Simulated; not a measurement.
# Zr2Ga: a listed cell, distorted in several ways

A set of self-consistent runs on Zr2Ga under further strains and shifts, distortions that keep the symmetry, other functionals, to map its energy surface near the listed cell.

Computed with an electronic-structure code (DFT PBE, scalar-relativistic, plane waves, PAW, unless a step's input says otherwise).

2 further runs of the same task are left out: 1 that didn't finish, 1 set aside as unsound or not needed.

**1. The system as given**

Symmetry: I4/mcm, No. 140, tetragonal system. Conventional cell: a = 6.708 Å, b = 6.708 Å, c = 5.437 Å, α = 90.00°, β = 90.00°, γ = 90.00°. Zr (site symmetry m2m) has 4 Ga at 2.88 Å and 7 Zr at 2.93 to 3.42 Å as nearest neighbours. Ga (site symmetry 422) has 2 Ga at 2.72 Å and 8 Zr at 2.88 Å as nearest neighbours.

As a file:

```
Zr Ga
1.0
    -3.35400    3.35400    2.71850
     3.35400   -3.35400    2.71850
     3.35400    3.35400   -2.71850
Zr Ga
4 2
Direct
  0.15430 0.65430 0.80860
  0.65430 0.84570 0.50000
  0.84570 0.34570 0.19140
  0.34570 0.15430 0.50000
  0.75000 0.75000 0.00000
  0.25000 0.25000 0.00000
```

The structure comes from the Crystallography Open Database.

**2. A change within a subgroup**

Against the listed cell: strain xx, yy, zz, yz, xz, xy = -0.6, -0.6, -3.6, +0.0, +0.0, +0.0 %; atoms moved by 0.03 Å root mean square, at most 0.04 Å.

input.yaml reads:

```yaml
crystal:
  lattice:
    - [-3.33357414, 3.33357414, 2.620389335]
    - [3.33357414, -3.33357414, 2.620389335]
    - [3.33357414, 3.33357414, -2.620389335]
  atoms:
    - { symbol: Zr, position: [0.1596075147, 0.6596075147, 0.8063057621] }
    - { symbol: Zr, position: [0.6466982474, 0.8403924853, 0.5] }
    - { symbol: Zr, position: [0.8533017526, 0.3533017526, 0.1936942379] }
    - { symbol: Zr, position: [0.3403924853, 0.1466982474, 0.5] }
    - { symbol: Ga, position: [0.75, 0.75, 0.0] }
    - { symbol: Ga, position: [0.25, 0.25, 0.0] }
basis:
  ecutwfc: 420
kpoints:
  mp_grid: { grid: [8, 8, 8] }
hamiltonian:
  xc: pbe
scf:
  occupations: { method: gaussian, width: 0.1 }
output:
  forces: true
  stress: true
  eigenvalues: true
  populations: true
  write_density: true
  write_potential: true
  elf: true
  volumetric_format: npy
```

Command:

```
$ dft run input.yaml --threads 1 --pin off --max-ram 1331MiB --backend cpu --events-out ev --progress --plain --runs-dir out
```

Standard output, shortened:

```text
Warning: RAYON_NUM_THREADS=1 ignored (pool sized by the plan → 1); use --threads N
[...]
Pseudopotentials: kind: paw
Pseudopotential: Zr, paw, valence charge 12, recommended cutoff 420 eV (normal), Zr.paw
Pseudopotential: Ga, paw, valence charge 13, recommended cutoff 420 eV (normal), Ga.paw
Functional definition: PBE
[...]
Crystal: 6 atoms, lattice volume = 116.479 Å³
Basis set: ecut = 420 eV, 2249 PW (Γ), exchange–correlation on 80×80×80 points (8 copies of the dense FFT grid, shifted against one another)
Bands: 45, of which v1, the nominal top of the filled ones, is band 37 counted from 1 (36 counted from 0)
Symmetry: 8 space group operations
Space group: I-42m (ITA 121), of the structure as read, at distance tolerance 4.9e-5 Å
k-points: 59 of 512 (time reversal used)
[...]
SCF iter   1: F=—  HF=-24304.068441 eV  |F-HF|=—  |Δ(HF+E_count)|=         —  Δρ=3.37e-3  dr2=1.49e-2  ethr=1.77e-3  ⟨swp⟩=5.4  Hψ=10343  notcnv=0
[...]
SCF iter   7: F=-24304.065841 eV  HF=-24304.065841 eV  |F-HF|=4.18e-10  |Δ(HF+E_count)|=  5.02e-10  Δρ=2.08e-6  dr2=4.00e-9  ethr=1.35e-10  ⟨swp⟩=11.3  Hψ=15842  notcnv=0
[...]
SCF converged after 7 iterations
Free energy (F): -24304.065841 eV
[...]
E sigma→0 (E₀):  -24304.052619 eV
Entropy (-TS):   -0.026445 eV (-4.408 meV/atom)
Fermi energy:    13.970448 eV
[...]
--- Forces (eV/Å), atoms counted from 1 ---
  atom   1  Zr    -0.02035887    -0.02035887    -0.23573785
  atom   2  Zr     0.02035887    -0.02035887     0.23573785
  atom   3  Zr     0.02035887     0.02035887    -0.23573785
  atom   4  Zr    -0.02035887     0.02035887     0.23573785
  atom   5  Ga    -0.00000000    -0.00000000     0.00000000
  atom   6  Ga    -0.00000000     0.00000000    -0.00000000
[...]
--- Stress (GPa, compression-positive) ---
        5.584451       0.000000      -0.000000
        0.000000       5.584451       0.000000
       -0.000000       0.000000       8.199318
  P = ⅓ Tr σ = 6.4561 GPa (64.561 kbar)
--- Band table (eV; the first three rows and the last of 59) ---
[...]
--- Löwdin populations: 6 sites ---
  site symbol       q [e]
     0     Zr     11.6212
     1     Zr     11.6212
     2     Zr     11.6212
     3     Zr     11.6212
     4     Ga     13.6408
     5     Ga     13.6408
  spilling = 0.003157 (of n_electrons = 74.000000)
```

It took 21 s on 1 thread of an x86-64 CPU, shared host; peak memory 0.52 GiB.

Per atom:

| atom | Löwdin electrons |
| --- | --- |
| Zr1 | 11.62 |
| Zr2 | 11.62 |
| Zr3 | 11.62 |
| Zr4 | 11.62 |
| Ga5 | 13.64 |
| Ga6 | 13.64 |

The Löwdin counts miss 0.23 of the 74 electrons, which the atomic orbitals do not span, so they are no charges.

Axes a, b and c in the maps are those of this run's conventional cell (a, b, c = 6.667, 6.667, 5.241 Å).

Density in a lattice plane of the grid's cell (edges 6.67 and 6.67 Å, at 0.006 of the third edge), which holds Zr.

Ten even steps from ' ' (0.14 e/Å³) to '@' (4.06 e/Å³):
```
            ..--++++--..                        
          ..==%%@@@@##--                        
          ..**@@##%%@@==                        
          ..==@@@@@@%%--                ....    
            ..==**++--..            ..==**++--..
                ....              ..==@@@@@@##--
                                  ..**@@%%%%@@==
                                  ..==%%@@@@##--
                                    ..--++++--..
                                                
  ..--++++--..                                  
  --##@@@@%%==..                                
  ==@@%%%%@@**..                                
  --##@@@@@@==..              ....              
  ..--++**==..            ..--++**==..          
      ....                --%%@@@@@@==..        
                          ==@@%%##@@**..        
                          --##@@@@%%==..        
                          ..--++++--..          
                                                
```
Columns run along the first of these edges and rows up along the second, over one cell in 24 and 20 even steps from the bottom left corner. Atoms in the plane (fractional): Zr at (0.65, 0.15), Zr at (0.85, 0.65), Zr at (0.35, 0.85), Zr at (0.15, 0.35).

ELF in the same plane.

Ten even steps from '0' (0.11) to '9' (0.80):
```
444300489973001111123444
444203897797102443322334
343105970298203553100001
023103996797103431123310
012211589983012211589983
103431123310023103996797
203553100001343105970298
102443322334444203897797
001111123444444300489973
001221002444444420012210
037998400344444432111110
179779830244443322334420
289207950134310000135530
179769930132001332113430
038998511221038998511221
001332113430179769930132
310000135530289207950134
443322334420179779830244
444432111110037998400344
444420012210001221002444
```
Columns run along the first of these edges and rows up along the second, over one cell in 24 and 20 even steps from the bottom left corner. Atoms in the plane (fractional): Zr at (0.65, 0.15), Zr at (0.85, 0.65), Zr at (0.35, 0.85), Zr at (0.15, 0.35).

Both are smooth fields of the valence electrons: close to the nuclei they are not physical.

Maxima of ELF outside the ion cores: 0.72 between the atoms, 1.9 Å from Zr; 0.59 beside Ga, off the lines to its neighbours, 1.3 Å from Ga.

**3. A distortion that keeps the symmetry**

What differs from the listed cell: strain xx, yy, zz, yz, xz, xy = +1.3, +1.3, +4.3, +0.0, +0.0, +0.0 %; atoms moved by 0.03 Å root mean square, at most 0.04 Å.

input.yaml reads:

```yaml
crystal:
  lattice:
    - [-3.3987759, 3.3987759, 2.836346975]
    - [3.3987759, -3.3987759, 2.836346975]
    - [3.3987759, 3.3987759, -2.836346975]
  atoms:
    - { symbol: Zr, position: [0.1504268989, 0.6504268989, 0.8008537978] }
    - { symbol: Zr, position: [0.6504268989, 0.8495731011, 0.5] }
    - { symbol: Zr, position: [0.8495731011, 0.3495731011, 0.1991462022] }
    - { symbol: Zr, position: [0.3495731011, 0.1504268989, 0.5] }
    - { symbol: Ga, position: [0.75, 0.75, 0.0] }
    - { symbol: Ga, position: [0.25, 0.25, 0.0] }
basis:
  ecutwfc: 420
kpoints:
  mp_grid: { grid: [8, 8, 8] }
hamiltonian:
  xc: pbe
scf:
  occupations: { method: gaussian, width: 0.1 }
output:
  forces: true
  stress: true
  eigenvalues: true
  write_density: true
  write_potential: true
  elf: true
  volumetric_format: npy
```

Command:

```
$ dft run input.yaml --threads 1 --pin off --max-ram 1331MiB --backend cpu --events-out ev --progress --plain --runs-dir out
```

Standard output, shortened:

```text
Warning: RAYON_NUM_THREADS=1 ignored (pool sized by the plan → 1); use --threads N
[...]
Pseudopotentials: kind: paw
Pseudopotential: Zr, paw, valence charge 12, recommended cutoff 420 eV (normal), Zr.paw
Pseudopotential: Ga, paw, valence charge 13, recommended cutoff 420 eV (normal), Ga.paw
Functional definition: PBE
[...]
Crystal: 6 atoms, lattice volume = 131.058 Å³
Basis set: ecut = 420 eV, 2581 PW (Γ), exchange–correlation on 80×80×80 points (8 copies of the dense FFT grid, shifted against one another)
Bands: 45, of which v1, the nominal top of the filled ones, is band 37 counted from 1 (36 counted from 0)
Symmetry: 16 space group operations
Space group: I4/mcm (ITA 140), of the structure as read, at distance tolerance 5.1e-5 Å
k-points: 59 of 512
[...]
SCF iter   1: F=—  HF=-24304.001794 eV  |F-HF|=—  |Δ(HF+E_count)|=         —  Δρ=3.02e-3  dr2=1.07e-2  ethr=1.77e-3  ⟨swp⟩=5.4  Hψ=10411  notcnv=0
[...]
SCF iter   7: F=-24304.000571 eV  HF=-24304.000571 eV  |F-HF|=5.31e-10  |Δ(HF+E_count)|=   8.85e-9  Δρ=1.56e-6  dr2=3.35e-9  ethr=1.35e-10  ⟨swp⟩=11.2  Hψ=15632  notcnv=0
[...]
SCF converged after 7 iterations
Free energy (F): -24304.000571 eV
[...]
E sigma→0 (E₀):  -24303.986933 eV
Entropy (-TS):   -0.027275 eV (-4.546 meV/atom)
Fermi energy:    12.129481 eV
[...]
--- Forces (eV/Å), atoms counted from 1 ---
  atom   1  Zr     0.29502796     0.29502796     0.00000000
  atom   2  Zr    -0.29502796     0.29502796    -0.00000000
  atom   3  Zr    -0.29502796    -0.29502796     0.00000000
  atom   4  Zr     0.29502796    -0.29502796    -0.00000000
  atom   5  Ga     0.00000000    -0.00000000     0.00000000
  atom   6  Ga     0.00000000     0.00000000     0.00000000
[...]
--- Stress (GPa, compression-positive) ---
       -5.293608       0.000000       0.000000
        0.000000      -5.293608      -0.000000
        0.000000       0.000000      -8.485326
  P = ⅓ Tr σ = -6.3575 GPa (-63.575 kbar)
--- Band table (eV; the first three rows and the last of 59) ---
[...]
```

Run time: 16 s. Hardware: 1 thread of an x86-64 CPU, shared host; peak memory 0.59 GiB.

Axes a, b and c in the maps are those of this run's conventional cell (a, b, c = 6.798, 6.798, 5.673 Å).

Density in a lattice plane of the grid's cell (edges 6.80 and 6.80 Å, at 0.000 of the third edge), which holds Zr.

Ten even steps from ' ' (0.12 e/Å³) to '@' (4.05 e/Å³):
```
            ..--++++--..                        
          ..==%%@@@@##--                        
          ..++@@##%%@@==                        
          ..==%%@@@@##--                ..      
            ..--++++--..            ..--++++--..
                ..                ..==%%@@@@%%--
                                  ..++@@##%%@@==
                                  ..==%%@@@@##--
                                    ..--++++--..
                                                
  ..--++++--..                                  
  --##@@@@%%==..                                
  ==@@%%##@@++..                                
  --%%@@@@%%==..                ..              
  ..--++++--..            ..--++++--..          
        ..                --##@@@@%%==..        
                          ==@@%%##@@++..        
                          --##@@@@%%==..        
                          ..--++++--..          
                                                
```
Columns run along the first of these edges and rows up along the second, over one cell in 24 and 20 even steps from the bottom left corner. Atoms in the plane (fractional): Zr at (0.65, 0.15), Zr at (0.85, 0.65), Zr at (0.35, 0.85), Zr at (0.15, 0.35).

ELF in the same plane.

Values, 12 rows by 12 columns:
```
0.41 0.38 0.13 0.65 0.73 0.78 0.20 0.27 0.31 0.30 0.33 0.38
0.25 0.33 0.14 0.76 0.20 0.73 0.30 0.31 0.45 0.20 0.13 0.13
0.12 0.30 0.20 0.45 0.76 0.65 0.11 0.30 0.20 0.45 0.76 0.65
0.30 0.31 0.45 0.20 0.14 0.13 0.25 0.33 0.13 0.76 0.20 0.74
0.20 0.27 0.31 0.30 0.33 0.38 0.41 0.38 0.13 0.65 0.74 0.79
0.11 0.20 0.30 0.12 0.25 0.41 0.41 0.41 0.25 0.12 0.30 0.20
0.20 0.79 0.74 0.65 0.13 0.38 0.41 0.38 0.33 0.30 0.31 0.27
0.30 0.74 0.20 0.76 0.13 0.33 0.25 0.13 0.14 0.20 0.45 0.31
0.12 0.65 0.76 0.45 0.20 0.30 0.11 0.65 0.76 0.45 0.20 0.30
0.25 0.13 0.13 0.20 0.45 0.31 0.30 0.73 0.20 0.76 0.14 0.33
0.41 0.38 0.33 0.30 0.31 0.27 0.20 0.78 0.73 0.65 0.13 0.38
0.41 0.41 0.25 0.11 0.30 0.20 0.11 0.20 0.30 0.11 0.25 0.41
```
Columns run along the first of these edges and rows up along the second, over one cell in 12 and 12 even steps from the bottom left corner. Atoms in the plane (fractional): Zr at (0.65, 0.15), Zr at (0.85, 0.65), Zr at (0.35, 0.85), Zr at (0.15, 0.35).

Both are smooth fields of the valence electrons: close to the nuclei they are not physical.

The highest ELF values outside the cores: 0.72 between the atoms, 2.0 Å from Zr; 0.58 beside Ga, off the lines to its neighbours, 1.5 Å from Ga.

(Part 1 of 2 ends here.)
